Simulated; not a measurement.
# Ge (Cmcm): relaxation of cell and ions in Python

What cell does Ge (Cmcm) relax to? Aim: a relaxation of cell and ions, for Ge (Cmcm), run from a script.

Computed with an electronic-structure code through its Python package. Level of theory: DFT PBEsol, plane waves, PAW.

### 1 The structure

The structure is orthorhombic, space group Cmcm (No. 63). The conventional cell has a = 2.976 Å, b = 5.189 Å, c = 4.728 Å, α = 90.00°, β = 90.00°, γ = 90.00°. Ge (site symmetry m2m) has 12 Ge at 2.92 to 2.99 Å as nearest neighbours.

The script holds or builds the structure itself.

### 2 Script

Input file vcrelax_ge.py:

```python
"""Cell relaxation of Ge."""

import json

import dft as az
from ase import Atoms
from ase.data import atomic_numbers
from ase.neighborlist import neighbor_list
import matplotlib.pyplot as plt
import numpy as np
import spglib

FUNCTIONAL = "pbesol"
KSPACING = 0.22
OCCUPATIONS = "cold"
SIGMA = 0.05

def edges_and_angles(cell):
    cell = np.asarray(cell)
    a, b, c = np.linalg.norm(cell, axis=1)
    cosines = cell[1] @ cell[2] / (b * c), cell[0] @ cell[2] / (a * c), cell[0] @ cell[1] / (a * b)
    return (a, b, c, *np.degrees(np.arccos(cosines)))

atoms = Atoms(
    ["Ge", "Ge"],
    scaled_positions=[
        [0.66655, 0.33345, 0.25],
        [0.33345, 0.66655, 0.75],
    ],
    cell=[
        [1.48805, -2.59469, 0.0],
        [1.48805, 2.59469, 0.0],
        [0.0, 0.0, 4.7276],
    ],
    pbc=True,
)
system = az.Crystal.from_ase(atoms)

# every cell quantity that the symmetry leaves free
base = (
    system.calculation()
    .functional(FUNCTIONAL)
    .kpoints(spacing=KSPACING)
    .occupations(OCCUPATIONS, width=SIGMA)
    .relax(max_steps=100, cell=True)
)
result = base.run(threads=1, events_out="events.ndjson")
with open("events.ndjson") as stream:
    events = [json.loads(line) for line in stream]
steps = [e["data"] for e in events if e["event"] == "relax_step"]
summary = result.report
print("step   energy (eV)     max comp. (eV/A)   P (GPa)  SCF")
for s in steps:
    print(f"{s['step']:4d} {s['lagrangian_ev']:15.5f} {s['allowed_force_max_ev_ang']:12.4f} {s['pressure_gpa']:10.3f} {s['n_scf']:5d}")

first, last = steps[0], steps[-1]
symbols = [site.symbol for site in result.lattice.sites]
print(f"energy gained {first['lagrangian_ev'] - last['lagrangian_ev']:.4f} eV in {len(steps) - 1} steps")
for label, vectors in (("before", first["cell_ang"]), ("after", result.lattice.cell_ang)):
    print(label, "a b c (A) {:.4f} {:.4f} {:.4f}  angles {:.2f} {:.2f} {:.2f}".format(*edges_and_angles(vectors)), f" V = {abs(np.linalg.det(vectors)):.3f} A^3")
print("final stress xx yy zz (GPa, compression positive):", np.round(np.diag(summary["stress_gpa"]), 3) + 0.0)

fig, (top, bottom) = plt.subplots(2, 1, sharex=True, figsize=(4.5, 4))
top.plot([s["lagrangian_ev"] - last["lagrangian_ev"] for s in steps], "o-")
top.set_ylabel("E - E(final) (eV)")
bottom.semilogy([max(s["allowed_force_max_ev_ang"], 1e-6) for s in steps], "s-")
bottom.set(xlabel="step", ylabel="largest force (eV/A)")
fig.tight_layout()
fig.savefig("relax.png", dpi=100)

print("relaxed fractional positions")
for site in result.lattice.sites:
    print(f"  {site.symbol:2s}", " ".join(f"{v % 1:8.5f}" for v in np.round(site.position_frac, 5)))

final = Atoms(symbols, positions=last["positions_ang"], cell=result.lattice.cell_ang, pbc=True)
i, j, d = neighbor_list("ijd", final, 4.5)
print("neighbours within 1.2 times the shortest distance of each atom (A)")
for atom in range(len(final)):
    near = [m for m in np.argsort(d) if i[m] == atom]
    shell = [m for m in near if d[m] < 1.2 * d[near[0]]]
    print(f"{symbols[atom]}{atom} ({len(shell)}):", ", ".join(f"{symbols[j[m]]} {d[m]:.3f}" for m in shell))

for key in ("converged", "n_iterations", "n_electrons", "n_kpoints", "n_pw", "n_symmetry_ops", "free_energy_ev", "fermi_energy_ev"):
    print(f"{key:18s} {summary[key]}")

spg_cell = (result.lattice.cell_ang, [s.position_frac for s in result.lattice.sites], [atomic_numbers[s.symbol] for s in result.lattice.sites])
# space group as spglib finds it
found = spglib.get_symmetry_dataset(spg_cell, symprec=1e-3)
print(found.international, found.number, "point group", found.pointgroup)
for site, letter, group in zip(result.lattice.sites, found.wyckoffs, found.site_symmetry_symbols):
    print(f"  {site.symbol:2s} Wyckoff {letter}  site symmetry {group}")
```

### 3 Running it

On the command line:

```console
> python vcrelax_ge.py
```

Standard output:

```text
DeckWarning: basis.ecutwfc = 420 eV, auto-derived from the records' recommended cutoffs: set by Ge (normal level)
step   energy (eV)     max comp. (eV/A)   P (GPa)  SCF
   1     -8506.44722       0.0034      0.366     5
   2     -8506.45257       0.0062     -0.326     4
   3     -8506.44968       0.0271      0.541     4
   4     -8506.45371       0.0126     -0.025     6
   5     -8506.45424       0.0141      0.120     3
   6     -8506.45469       0.0142      0.134     3
   7     -8506.45491       0.0001      0.249     4
   8     -8506.45595       0.0029     -0.189     4
   9     -8506.45610       0.0028     -0.030     3
  10     -8506.45617       0.0019      0.043     3
  11     -8506.45617       0.0004      0.029     3
  12     -8506.45618       0.0002     -0.003     3
  13     -8506.45620       0.0002     -0.003     5
energy gained 0.0090 eV in 12 steps
before a b c (A) 2.9911 2.9911 4.7276  angles 90.00 90.00 120.33  V = 36.507 A^3
after a b c (A) 3.0349 3.0349 4.6733  angles 90.00 90.00 121.77  V = 36.595 A^3
final stress xx yy zz (GPa, compression positive): [-0.008 -0.01   0.009]
relaxed fractional positions
  Ge  0.65025  0.34975  0.25000
  Ge  0.34975  0.65025  0.75000
neighbours within 1.2 times the shortest distance of each atom (A)
Ge0 (12): Ge 2.828, Ge 2.828, Ge 2.953, Ge 2.953, Ge 2.960, Ge 2.960, Ge 2.960, Ge 2.960, Ge 3.035, Ge 3.035, Ge 3.035, Ge 3.035
Ge1 (12): Ge 2.828, Ge 2.828, Ge 2.953, Ge 2.953, Ge 2.960, Ge 2.960, Ge 2.960, Ge 2.960, Ge 3.035, Ge 3.035, Ge 3.035, Ge 3.035
converged          True
n_iterations       5
n_electrons        28.0
n_kpoints          172
n_pw               707
n_symmetry_ops     8
free_energy_ev     -8506.456197688272
fermi_energy_ev    11.445136000276841
Cmcm 63 point group mmm
  Ge Wyckoff c  site symmetry m2m
  Ge Wyckoff c  site symmetry m2m
```

(Warnings from the package without file and line.)

Run time: 86 s. Hardware: 1 thread of Arm Neoverse N1, shared host; peak memory 0.52 GiB.

### 4 What the engine kept of the run

From the engine's report, whether the script printed it or not:

```csv
item,value
SCF cycles in all,50
k-points solved,172
plane waves,707
bands,18
valence electrons,28
free energy (eV),-8506.45620
Fermi level (eV),11.445
"lowest empty less highest filled level on the mesh, by band count (eV)",-9.033
pressure (GPa; positive when compressed),0.00
```

### 5 How the relaxation went

Relaxation path:

```csv
step,E - E(step 1) (eV/cell),largest force component (eV/Å),pressure (GPa),volume (Å³)
1,0.0000,0.0034,0.37,36.51
2,-0.0054,0.0062,-0.33,36.85
3,-0.0025,0.0271,0.54,36.52
4,-0.0065,0.0126,-0.02,36.70
5,-0.0070,0.0141,0.12,36.62
6,-0.0075,0.0142,0.13,36.58
7,-0.0077,0.0001,0.25,36.49
8,-0.0087,0.0029,-0.19,36.70
9,-0.0089,0.0028,-0.03,36.60
10,-0.0089,0.0019,0.04,36.57
11,-0.0090,0.0004,0.03,36.58
12,-0.0090,0.0002,0.00,36.60
13,-0.0090,0.0002,0.00,36.60
```

Step 1 is the start. Step 13 repeats the geometry before it on a plane-wave basis chosen anew for that cell, so its energy need not be comparable with the rows above. Step 3 was tried and not accepted.

Lengths and angles in the start's conventional setting:

|  | before | after | change |
| --- | --- | --- | --- |
| a (Å) | 2.976 | 2.953 | -0.8 % |
| b (Å) | 5.189 | 5.303 | +2.2 % |
| c (Å) | 4.728 | 4.673 | -1.1 % |
| volume (Å³/atom) | 18.25 | 18.30 | +0.2 % |
| shortest distance (Å) | 2.924 | 2.828 | -3.3 % |
| space group (0.01 Å) | Cmcm | Cmcm | same |

The run keeps the 8 symmetry operations of the start, so it could not have lowered the symmetry.

[end of part 1 of 2]
